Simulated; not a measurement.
**Na: energies, forces and stress near the listed structure**

A set of self-consistent runs on Na under further strains and shifts, swapped elements, other functionals, to map its energy surface near the listed cell.

Program: an electronic-structure code. Level of theory: DFT PBE, scalar-relativistic, plane waves, PAW. These are calculated values, not measurements.

1 further run of the same task is left out (set aside as unsound or not needed).

### 1 Starting point

The structure is cubic, space group Im-3m (No. 229). Conventional cell: a = 4.235 Å, b = 4.235 Å, c = 4.235 Å, α = 90.00°, β = 90.00°, γ = 90.00°. Na (site symmetry m-3m) has 8 Na at 3.67 Å as nearest neighbours.

Structure file:

```cif
data_structure
_symmetry_space_group_name_H-M 'P 1'
_symmetry_Int_Tables_number 1
_cell_length_a 3.6676
_cell_length_b 3.6676
_cell_length_c 3.6676
_cell_angle_alpha 109.471
_cell_angle_beta 109.471
_cell_angle_gamma 109.471
_cell_volume 37.98
loop_
_atom_site_label
_atom_site_type_symbol
_atom_site_fract_x
_atom_site_fract_y
_atom_site_fract_z
_atom_site_occupancy
Na1 Na 0.00000 0.00000 0.00000 1
```

The structure comes from the Crystallography Open Database.

### 2 One element swapped, cell strained: Na → Rb, first probe

Against the listed cell: Rb takes all sites of Na, and lengths are scaled by 1.195 as a first guess of the size; strain xx, yy, zz, yz, xz, xy = +2.2, +2.2, +2.2, +0.0, +0.0, +0.0 %.

File input.yaml:

```yaml
crystal:
  lattice:
    - [-2.5861942872, 2.5861942872, 2.5861942872]
    - [2.5861942872, -2.5861942872, 2.5861942872]
    - [2.5861942872, 2.5861942872, -2.5861942872]
  atoms:
    - { symbol: Rb, position: [0.0, 0.0, 0.0] }
basis:
  ecutwfc: 420
kpoints:
  mp_grid: { grid: [6, 6, 6] }
hamiltonian:
  xc: pbe
scf:
  occupations: { method: gaussian, width: 0.1 }
output:
  forces: true
  stress: true
  eigenvalues: true
```

Run with:

```sh
$ dft run input.yaml --threads 1 --pin off --max-ram 1331MiB --backend cpu --events-out ev --progress --plain --runs-dir out
```

Output:

```text
[... 30 lines left out ...]
SCF 1 converged in 6 iterations: F = -3267.264080 eV  dr2 = 1.22e-10
SCF converged after 6 iterations
Free energy (F): -3267.264080 eV
Harris-Foulkes:  -3267.264080 eV  (|F-HF|=1.82e-12)
Internal energy: -3267.251222 eV  (E = F + TS)
E sigma→0 (E₀):  -3267.257651 eV
Entropy (-TS):   -0.012859 eV (-12.859 meV/atom)
Fermi energy:    3.296619 eV
--- Per-component energies (eV) ---
  E_band       = -106.377054
  E_kinetic    = 191.500464
  E_local      = -650.106794  (includes V_loc(G=0)·N_el)
  E_nonlocal   = 173.885093
  E_hartree    = 175.555104
  E_xc         = -129.693010
  E_vxc        = -135.746603  (∫ρ·V_xc dr)
  E_paw        = -2618.069329  (= ΣΔE_a)
  E_vpaw       = -37.019583  (= ΣTr[D̂ρ^β])
  E_aug_tail   = -0.000001  (compensation charges beyond the density's cutoff)
  E_ewald      = -410.322748
  E_smearing   = -0.012859  (= −TS)
  E_closure    = -0.000000  (closes the sum)
  Σ components = -3267.264080   (vs F -3267.264080, Δ=0.00e0)
--- Forces (eV/Å), atoms counted from 1 ---
  atom   1  Rb     0.00000000    -0.00000000     0.00000000
  max |Σ_I F_I| component: 1.31e-31 eV/Å
--- Stress (GPa, compression-positive) ---
        1.312408       0.000000       0.000000
        0.000000       1.312408      -0.000000
       -0.000000       0.000000       1.312408
  P = ⅓ Tr σ = 1.3124 GPa (13.124 kbar)
--- Band table (eV; the first three rows and the last of 16) ---
  k-point 0: bands = ["-25.5377", "-9.5332", "-9.5332", "-9.5332", "0.9148", "7.1772", "7.1772", "7.1772", "8.3250"]
  k-point 1: bands = ["-25.5339", "-9.5953", "-9.5523", "-9.5336", "1.3315", "6.5247", "6.7171", "7.5922", "8.0078"]
  k-point 2: bands = ["-25.5263", "-9.7146", "-9.5900", "-9.5343", "2.4107", "5.2103", "6.0968", "8.2540", "8.3908"]
  k-point 15: bands = ["-25.5109", "-9.6975", "-9.6975", "-9.6975", "4.2770", "4.2770", "7.3271", "7.3271", "7.3271"]
```

Wall time 3 s (1 thread of an x86-64 CPU, shared host); peak memory 0.29 GiB.

### 3 One element swapped, cell strained: Na → Rb

Edit input.yaml of step 2 so:

```diff
@@ -10,3 +10,3 @@
 kpoints:
-  mp_grid: { grid: [6, 6, 6] }
+  mp_grid: { grid: [12, 12, 12] }
 hamiltonian:
@@ -19 +19,2 @@
   eigenvalues: true
+  populations: true
```

Run with:

```sh
$ dft run input.yaml --threads 1 --pin off --max-ram 1331MiB --backend cpu --events-out ev --progress --plain --runs-dir out
```

Output:

```text
Warning: RAYON_NUM_THREADS=1 ignored (pool sized by the plan → 1); use --threads N
Engine: dft, x86_64-unknown-linux-gnu
Pseudopotentials: kind: paw
Pseudopotential: Rb, paw, valence charge 9, recommended cutoff 420 eV (normal), Rb.paw
Functional definition: PBE
  parameter kappa = 0.804
  parameter beta = 0.06672455060314922
  exchange = pbe_x(kappa = kappa, mu = beta*pi^2/3)
  correlation = pbe_c(beta = beta)
Crystal: 1 atoms, lattice volume = 69.190 Å³
Basis set: ecut = 420 eV, 1409 PW (Γ), exchange–correlation on 60×60×60 points (8 copies of the dense FFT grid, shifted against one another)
Bands: 9, of which v1, the nominal top of the filled ones, is band 5 counted from 1 (4 counted from 0)
Symmetry: 48 space group operations
Space group: Im-3m (ITA 229), of the structure as read, at distance tolerance 4.1e-5 Å
k-points: 72 of 1728
Non-local potential: Rb, projectors of the file, l = 0: 3, l = 1: 2, l = 2: 2
PAW form: soft (Blöchl's): semilocal exchange-correlation on the pseudo side does not see the compensation charge
PAW one-centre angular grid: Rb, 110 points (default); XC on 64 Gauss nodes
Initial density: superposition of atomic densities (neutral atoms: chi_scale 0, normalization atom), corrected by the library's trained network
Initial wavefunctions: pseudopotential atomic-orbital guess
Functional: x = pbe(κ = 0.804, μ = 0.2195149727645171), c = pbe(β = 0.06672455060314922)
SCF iter   1: F=—  HF=-3267.279334 eV  |F-HF|=—  |Δ(HF+E_count)|=         —  Δρ=2.75e-4  dr2=5.61e-5  ethr=1.77e-3  ⟨swp⟩=6.6  Hψ=5385  notcnv=0
preconditioner: auto → Kerker (q_TF=auto, 1.942 Å⁻¹)  [metal: Δε(μ)=0.015 eV  Ē_g=3.943 eV  σ=0.100 eV  W_gap=0.08  n_scr=12 (ndim 8)  ℏωp=4.5 eV  f_vac=0.000  D(μ)=1.17/eV (n_scr^D=12)]
SCF iter   2: F=—  HF=-3267.279605 eV  |F-HF|=—  |Δ(HF+E_count)|=   2.72e-4  Δρ=2.02e-4  dr2=2.86e-5  ethr=6.23e-7  ⟨swp⟩=3.2  Hψ=1798  notcnv=0
SCF iter   3: F=—  HF=-3267.279656 eV  |F-HF|=—  |Δ(HF+E_count)|=   5.09e-5  Δρ=7.26e-5  dr2=2.82e-6  ethr=3.17e-7  ⟨swp⟩=2.6  Hψ=957  notcnv=0
SCF iter   4: F=—  HF=-3267.279659 eV  |F-HF|=—  |Δ(HF+E_count)|=   2.58e-6  Δρ=4.34e-5  dr2=1.04e-6  ethr=3.13e-8  ⟨swp⟩=1.5  Hψ=664  notcnv=0
iter 5 did not close the SCF: its close was put off for the readings that it lacked (scf_convergence_deferred on its scf_iter line)
SCF iter   5: F=-3267.279659 eV  HF=-3267.279659 eV  |F-HF|=3.61e-9  |Δ(HF+E_count)|=   2.46e-7  Δρ=5.88e-6  dr2=3.35e-8  ethr=1.15e-8  ⟨swp⟩=2.5  Hψ=875  notcnv=0
SCF iter   6: F=-3267.279659 eV  HF=-3267.279659 eV  |F-HF|=1.80e-9  |Δ(HF+E_count)|=   1.43e-9  Δρ=3.27e-6  dr2=4.51e-9  ethr=3.73e-10  ⟨swp⟩=4.3  Hψ=3061  notcnv=0
SCF 1 converged in 6 iterations: F = -3267.279659 eV  dr2 = 4.51e-9
SCF converged after 6 iterations
Free energy (F): -3267.279659 eV
Harris-Foulkes:  -3267.279659 eV  (|F-HF|=1.80e-9)
Internal energy: -3267.273821 eV  (E = F + TS)
E sigma→0 (E₀):  -3267.276740 eV
Entropy (-TS):   -0.005838 eV (-5.838 meV/atom)
Fermi energy:    3.273649 eV
--- Per-component energies (eV) ---
  E_band       = -106.411773
  E_kinetic    = 191.469302
  E_local      = -650.095750  (includes V_loc(G=0)·N_el)
  E_nonlocal   = 173.895567
  E_hartree    = 175.541252
  E_xc         = -129.690408
  E_vxc        = -135.742951  (∫ρ·V_xc dr)
  E_paw        = -2618.071035  (= ΣΔE_a)
  E_vpaw       = -37.021884  (= ΣTr[D̂ρ^β])
  E_aug_tail   = -0.000001  (compensation charges beyond the density's cutoff)
  E_ewald      = -410.322748
  E_smearing   = -0.005838  (= −TS)
  E_closure    = -0.000000  (closes the sum)
  Σ components = -3267.279659   (vs F -3267.279659, Δ=0.00e0)
--- Forces (eV/Å), atoms counted from 1 ---
  atom   1  Rb     0.00000000    -0.00000000     0.00000000
  max |Σ_I F_I| component: 1.31e-31 eV/Å
--- Stress (GPa, compression-positive) ---
        1.290378       0.000000      -0.000000
       -0.000000       1.290378      -0.000000
       -0.000000       0.000000       1.290378
  P = ⅓ Tr σ = 1.2904 GPa (12.904 kbar)
--- Band table (eV; the first three rows and the last of 72) ---
  k-point 0: bands = ["-25.5393", "-9.5346", "-9.5346", "-9.5346", "0.9144", "7.1773", "7.1773", "7.1773", "8.3234"]
  k-point 1: bands = ["-25.5382", "-9.5515", "-9.5398", "-9.5347", "1.0213", "7.0362", "7.0393", "7.2819", "8.1032"]
  k-point 2: bands = ["-25.5355", "-9.5968", "-9.5537", "-9.5350", "1.3311", "6.5244", "6.7172", "7.5923", "8.0067"]
  k-point 71: bands = ["-25.5125", "-9.6989", "-9.6989", "-9.6989", "4.2759", "4.2759", "7.3273", "7.3273", "7.3273"]
--- Löwdin populations: 1 site ---
  site symbol       q [e]
     0     Rb      8.9739
  spilling = 0.002902 (of n_electrons = 9.000000)
```

It took 9 s on 1 thread of an x86-64 CPU, shared host; peak memory 0.34 GiB.

Site by site:

```
atom  Löwdin electrons
 Rb1              8.97
```

### 4 A change within a subgroup

Against the listed cell: strain xx, yy, zz, yz, xz, xy = +0.9, +0.9, -5.1, +0.0, +0.0, +0.0 %.

File input.yaml:

```yaml
crystal:
  lattice:
    - [-2.137595075, 2.137595075, 2.010545075]
    - [2.137595075, -2.137595075, 2.010545075]
    - [2.137595075, 2.137595075, -2.010545075]
  atoms:
    - { symbol: Na, position: [0.0, 0.0, 0.0] }
basis:
  ecutwfc: 420
kpoints:
  mp_grid: { grid: [12, 12, 12] }
hamiltonian:
  xc: pbe
scf:
  occupations: { method: gaussian, width: 0.1 }
output:
  forces: true
  stress: true
  eigenvalues: true
```

Run with:

```sh
$ dft run input.yaml --threads 1 --pin off --max-ram 1331MiB --backend cpu --events-out ev --progress --plain --runs-dir out
```

Output:

```text
Warning: RAYON_NUM_THREADS=1 ignored (pool sized by the plan → 1); use --threads N
[... 2 set-up lines as earlier in the session ...]
Pseudopotential: Na, paw, valence charge 9, recommended cutoff 420 eV (normal), Na.paw
[... 5 set-up lines as earlier in the session ...]
Crystal: 1 atoms, lattice volume = 36.747 Å³
Basis set: ecut = 420 eV, 703 PW (Γ), exchange–correlation on 50×50×50 points (8 copies of the dense FFT grid, shifted against one another)
Bands: 9, of which v1, the nominal top of the filled ones, is band 5 counted from 1 (4 counted from 0)
Symmetry: 16 space group operations
Space group: I4/mmm (ITA 139), of the structure as read, at distance tolerance 3.3e-5 Å
k-points: 163 of 1728
Non-local potential: Na, projectors of the file, l = 0: 3, l = 1: 2, l = 2: 1
[... 1 set-up line as earlier in the session ...]
PAW one-centre angular grid: Na, 110 points (default); XC on 64 Gauss nodes
[... 3 set-up lines as earlier in the session ...]
SCF iter   1: F=—  HF=-1486.416172 eV  |F-HF|=—  |Δ(HF+E_count)|=         —  Δρ=4.75e-4  dr2=4.57e-5  ethr=1.77e-3  ⟨swp⟩=4.9  Hψ=9371  notcnv=0
preconditioner: auto → Kerker (q_TF=auto, 2.158 Å⁻¹)  [metal: Δε(μ)=0.032 eV  Ē_g=7.901 eV  σ=0.100 eV  W_gap=0.18  n_scr=12 (ndim 8)  ℏωp=6.1 eV  f_vac=0.000  D(μ)=0.52/eV (n_scr^D=0)]
SCF iter   2: F=—  HF=-1486.416052 eV  |F-HF|=—  |Δ(HF+E_count)|=   1.20e-4  Δρ=1.64e-4  dr2=8.91e-6  ethr=5.07e-7  ⟨swp⟩=2.1  Hψ=3535  notcnv=0
SCF iter   3: F=—  HF=-1486.416071 eV  |F-HF|=—  |Δ(HF+E_count)|=   1.95e-5  Δρ=9.30e-5  dr2=3.90e-6  ethr=9.90e-8  ⟨swp⟩=2.3  Hψ=1976  notcnv=0
SCF iter   4: F=—  HF=-1486.416077 eV  |F-HF|=—  |Δ(HF+E_count)|=   5.77e-6  Δρ=3.58e-5  dr2=5.43e-7  ethr=4.33e-8  ⟨swp⟩=1.5  Hψ=1492  notcnv=0
iter 5 did not close the SCF: its close was put off for the readings that it lacked (scf_convergence_deferred on its scf_iter line)
SCF iter   5: F=-1486.416077 eV  HF=-1486.416077 eV  |F-HF|=2.79e-8  |Δ(HF+E_count)|=   7.07e-8  Δρ=1.29e-5  dr2=2.89e-8  ethr=6.03e-9  ⟨swp⟩=2.6  Hψ=2099  notcnv=0
SCF iter   6: F=-1486.416077 eV  HF=-1486.416077 eV  |F-HF|=4.95e-10  |Δ(HF+E_count)|=   1.04e-8  Δρ=2.81e-6  dr2=1.63e-9  ethr=3.21e-10  ⟨swp⟩=3.2  Hψ=5694  notcnv=0
SCF 1 converged in 6 iterations: F = -1486.416077 eV  dr2 = 1.63e-9
SCF converged after 6 iterations
Free energy (F): -1486.416077 eV
Harris-Foulkes:  -1486.416077 eV  (|F-HF|=4.95e-10)
Internal energy: -1486.413460 eV  (E = F + TS)
E sigma→0 (E₀):  -1486.414769 eV
Entropy (-TS):   -0.002618 eV (-2.618 meV/atom)
Fermi energy:    1.748513 eV
--- Per-component energies (eV) ---
  E_band       = -240.735264
  E_kinetic    = 120.183623
  E_local      = -1440.279164  (includes V_loc(G=0)·N_el)
  E_nonlocal   = 115.113160
  E_hartree    = 526.727960
  E_xc         = -38.365091
  E_vxc        = -49.294348  (∫ρ·V_xc dr)
  E_paw        = -263.162845  (= ΣΔE_a)
  E_vpaw       = -39.915455  (= ΣTr[D̂ρ^β])
  E_aug_tail   = -0.000030  (compensation charges beyond the density's cutoff)
  E_ewald      = -506.631071
  E_smearing   = -0.002618  (= −TS)
  E_closure    = -0.000000  (closes the sum)
  Σ components = -1486.416077   (vs F -1486.416077, Δ=0.00e0)
--- Forces (eV/Å), atoms counted from 1 ---
  atom   1  Na     0.00000000     0.00000000     0.00000000
  max |Σ_I F_I| component: 9.86e-32 eV/Å
--- Stress (GPa, compression-positive) ---
        0.075821       0.000000       0.000000
        0.000000       0.075821      -0.000000
        0.000000       0.000000      -0.003611
  P = ⅓ Tr σ = 0.0493 GPa (0.493 kbar)
--- Band table (eV; the first three rows and the last of 163) ---
  k-point 0: bands = ["-51.2137", "-23.1178", "-23.1171", "-23.1171", "-1.5155", "12.9566", "13.9146", "13.9146", "14.1171"]
  k-point 1: bands = ["-51.2136", "-23.1196", "-23.1186", "-23.1170", "-1.3975", "11.5468", "13.2572", "13.5223", "13.6184"]
  k-point 2: bands = ["-51.2132", "-23.1264", "-23.1206", "-23.1168", "-1.0451", "9.4490", "12.3381", "12.8724", "13.2530"]
  k-point 162: bands = ["-51.2100", "-23.1450", "-23.1450", "-23.1413", "6.0577", "6.3549", "6.3549", "6.5074", "7.4408"]
```

Run time: 6.6 s. Hardware: 1 thread of an x86-64 CPU, shared host; peak memory 0.33 GiB.

### 5 The same system, input altered

Edit input.yaml of step 4 so:

```diff
@@ -15,5 +15,7 @@
   occupations: { method: gaussian, width: 0.1 }
+  convergence: { dr2_threshold: 1.0e-16 }
+  max_iter: 75
 output:
   forces: true
+  eigenvalues: true
   stress: true
-  eigenvalues: true
```

Run with:

```sh
$ dft run input.yaml --threads 1 --pin off --max-ram 1331MiB --backend cpu --events-out ev --progress --plain --runs-dir out
```

Output:

```text
Warning: RAYON_NUM_THREADS=1 ignored (pool sized by the plan → 1); use --threads N
[... 8 set-up lines as earlier in the session ...]
Crystal: 1 atoms, lattice volume = 36.747 Å³
Basis set: ecut = 420 eV, 703 PW (Γ), exchange–correlation on 50×50×50 points (8 copies of the dense FFT grid, shifted against one another)
Bands: 9, of which v1, the nominal top of the filled ones, is band 5 counted from 1 (4 counted from 0)
[... 2 set-up lines as earlier in the session ...]
k-points: 163 of 1728
[... 6 set-up lines as earlier in the session ...]
SCF iter   1: F=—  HF=-1486.416172 eV  |F-HF|=—  |Δ(HF+E_count)|=         —  Δρ=4.75e-4  dr2=4.57e-5  ethr=1.77e-3  ⟨swp⟩=4.9  Hψ=9371  notcnv=0
preconditioner: auto → Kerker (q_TF=auto, 2.158 Å⁻¹)  [metal: Δε(μ)=0.032 eV  Ē_g=7.901 eV  σ=0.100 eV  W_gap=0.18  n_scr=12 (ndim 8)  ℏωp=6.1 eV  f_vac=0.000  D(μ)=0.52/eV (n_scr^D=0)]
SCF iter   2: F=—  HF=-1486.416051 eV  |F-HF|=—  |Δ(HF+E_count)|=   1.21e-4  Δρ=1.64e-4  dr2=8.91e-6  ethr=5.07e-7  ⟨swp⟩=2.1  Hψ=3535  notcnv=0
SCF iter   3: F=—  HF=-1486.416071 eV  |F-HF|=—  |Δ(HF+E_count)|=   2.02e-5  Δρ=9.30e-5  dr2=3.90e-6  ethr=9.90e-8  ⟨swp⟩=2.3  Hψ=1976  notcnv=0
SCF iter   4: F=—  HF=-1486.416078 eV  |F-HF|=—  |Δ(HF+E_count)|=   7.07e-6  Δρ=3.58e-5  dr2=5.43e-7  ethr=4.33e-8  ⟨swp⟩=1.5  Hψ=1492  notcnv=0
SCF iter   5: F=—  HF=-1486.416077 eV  |F-HF|=—  |Δ(HF+E_count)|=   5.83e-7  Δρ=1.29e-5  dr2=2.89e-8  ethr=6.03e-9  ⟨swp⟩=2.5  Hψ=2091  notcnv=0
SCF iter   6: F=—  HF=-1486.416077 eV  |F-HF|=—  |Δ(HF+E_count)|=   9.49e-9  Δρ=2.81e-6  dr2=1.64e-9  ethr=3.21e-10  ⟨swp⟩=2.0  Hψ=2053  notcnv=0
SCF iter   7: F=—  HF=-1486.416077 eV  |F-HF|=—  |Δ(HF+E_count)|=  2.29e-10  Δρ=3.29e-7  dr2=7.24e-11  ethr=1.82e-11  ⟨swp⟩=2.0  Hψ=2138  notcnv=0
SCF iter   8: F=—  HF=-1486.416077 eV  |F-HF|=—  |Δ(HF+E_count)|=  1.93e-11  Δρ=4.91e-8  dr2=1.05e-12  ethr=8.05e-13 (applied; sched 1.00e-12)  ⟨swp⟩=1.5  Hψ=1508  notcnv=0
SCF iter   9: F=—  HF=-1486.416077 eV  |F-HF|=—  |Δ(HF+E_count)|=  1.36e-12  Δρ=1.62e-8  dr2=5.62e-14  ethr=1.17e-14 (applied; sched 1.00e-12)  ⟨swp⟩=2.0  Hψ=1676  notcnv=0  defer=63
SCF iter  10: F=—  HF=-1486.416077 eV  |F-HF|=—  |Δ(HF+E_count)|=  6.82e-13  Δρ=1.75e-9  dr2=7.78e-16  ethr=6.24e-16 (applied; sched 1.00e-12)  ⟨swp⟩=2.0  Hψ=2051  notcnv=0  defer=66
SCF iter  11: F=-1486.416077 eV  HF=-1486.416077 eV  |F-HF|=4.55e-13  |Δ(HF+E_count)|=  4.55e-13  Δρ=2.42e-10  dr2=1.62e-17  ethr=1.00e-12  ⟨swp⟩=3.8  Hψ=3847  notcnv=0
SCF 1 converged in 11 iterations: F = -1486.416077 eV  dr2 = 1.62e-17
SCF converged after 11 iterations
Free energy (F): -1486.416077 eV
Harris-Foulkes:  -1486.416077 eV  (|F-HF|=4.55e-13)
Internal energy: -1486.413460 eV  (E = F + TS)
E sigma→0 (E₀):  -1486.414769 eV
Entropy (-TS):   -0.002618 eV (-2.618 meV/atom)
Fermi energy:    1.748513 eV
--- Per-component energies (eV) ---
  E_band       = -240.735984
  E_kinetic    = 120.183547
  E_local      = -1440.279983  (includes V_loc(G=0)·N_el)
  E_nonlocal   = 115.113405
  E_hartree    = 526.728521
  E_xc         = -38.365037
  E_vxc        = -49.294277  (∫ρ·V_xc dr)
  E_paw        = -263.162811  (= ΣΔE_a)
  E_vpaw       = -39.915687  (= ΣTr[D̂ρ^β])
  E_aug_tail   = -0.000030  (compensation charges beyond the density's cutoff)
  E_ewald      = -506.631071
  E_smearing   = -0.002618  (= −TS)
  E_closure    = -0.000000  (closes the sum)
  Σ components = -1486.416077   (vs F -1486.416077, Δ=0.00e0)
--- Forces (eV/Å), atoms counted from 1 ---
  atom   1  Na     0.00000000     0.00000000     0.00000000
  max |Σ_I F_I| component: 3.70e-32 eV/Å
--- Stress (GPa, compression-positive) ---
        0.075824       0.000000      -0.000000
        0.000000       0.075824      -0.000000
        0.000000       0.000000      -0.003620
  P = ⅓ Tr σ = 0.0493 GPa (0.493 kbar)
--- Band table (eV; the first three rows and the last of 163) ---
  k-point 0: bands = ["-51.2138", "-23.1179", "-23.1172", "-23.1172", "-1.5155", "12.9566", "13.9146", "13.9146", "14.1171"]
  k-point 1: bands = ["-51.2137", "-23.1197", "-23.1187", "-23.1171", "-1.3975", "11.5468", "13.2572", "13.5223", "13.6184"]
  k-point 2: bands = ["-51.2133", "-23.1265", "-23.1207", "-23.1169", "-1.0451", "9.4490", "12.3381", "12.8724", "13.2530"]
  k-point 162: bands = ["-51.2101", "-23.1451", "-23.1451", "-23.1414", "6.0576", "6.3549", "6.3549", "6.5075", "7.4408"]
```

Wall time 12 s (1 thread of an x86-64 CPU, shared host); peak memory 0.33 GiB.

### 6 Can this result be trusted?

The run converged and reported no error. That alone doesn't make the input a sound one.

Look at the input: scf.convergence.dr2_threshold is 1.0e-16. The risk: threshold needlessly tight. Here it did no harm, as the sound run's energy shows (within 1 meV an atom).

To undo it: delete scf.convergence.dr2_threshold (the default then holds).

```
    run     ending  energy change  pressure (GPa)  gap (eV)  force (eV/Å)  cycles   time
 step 4  converged              0             0.0      0.00          0.00       6  6.6 s
altered  converged   0.0 meV/atom             0.0      0.00          0.00      11   12 s
```

The changed convergence setting doesn't alter the result here (within 0.5 meV/atom). Cost: 11 SCF cycles against 6, 12 s against 6.6 s.

(Part 1 of 2 ends here.)
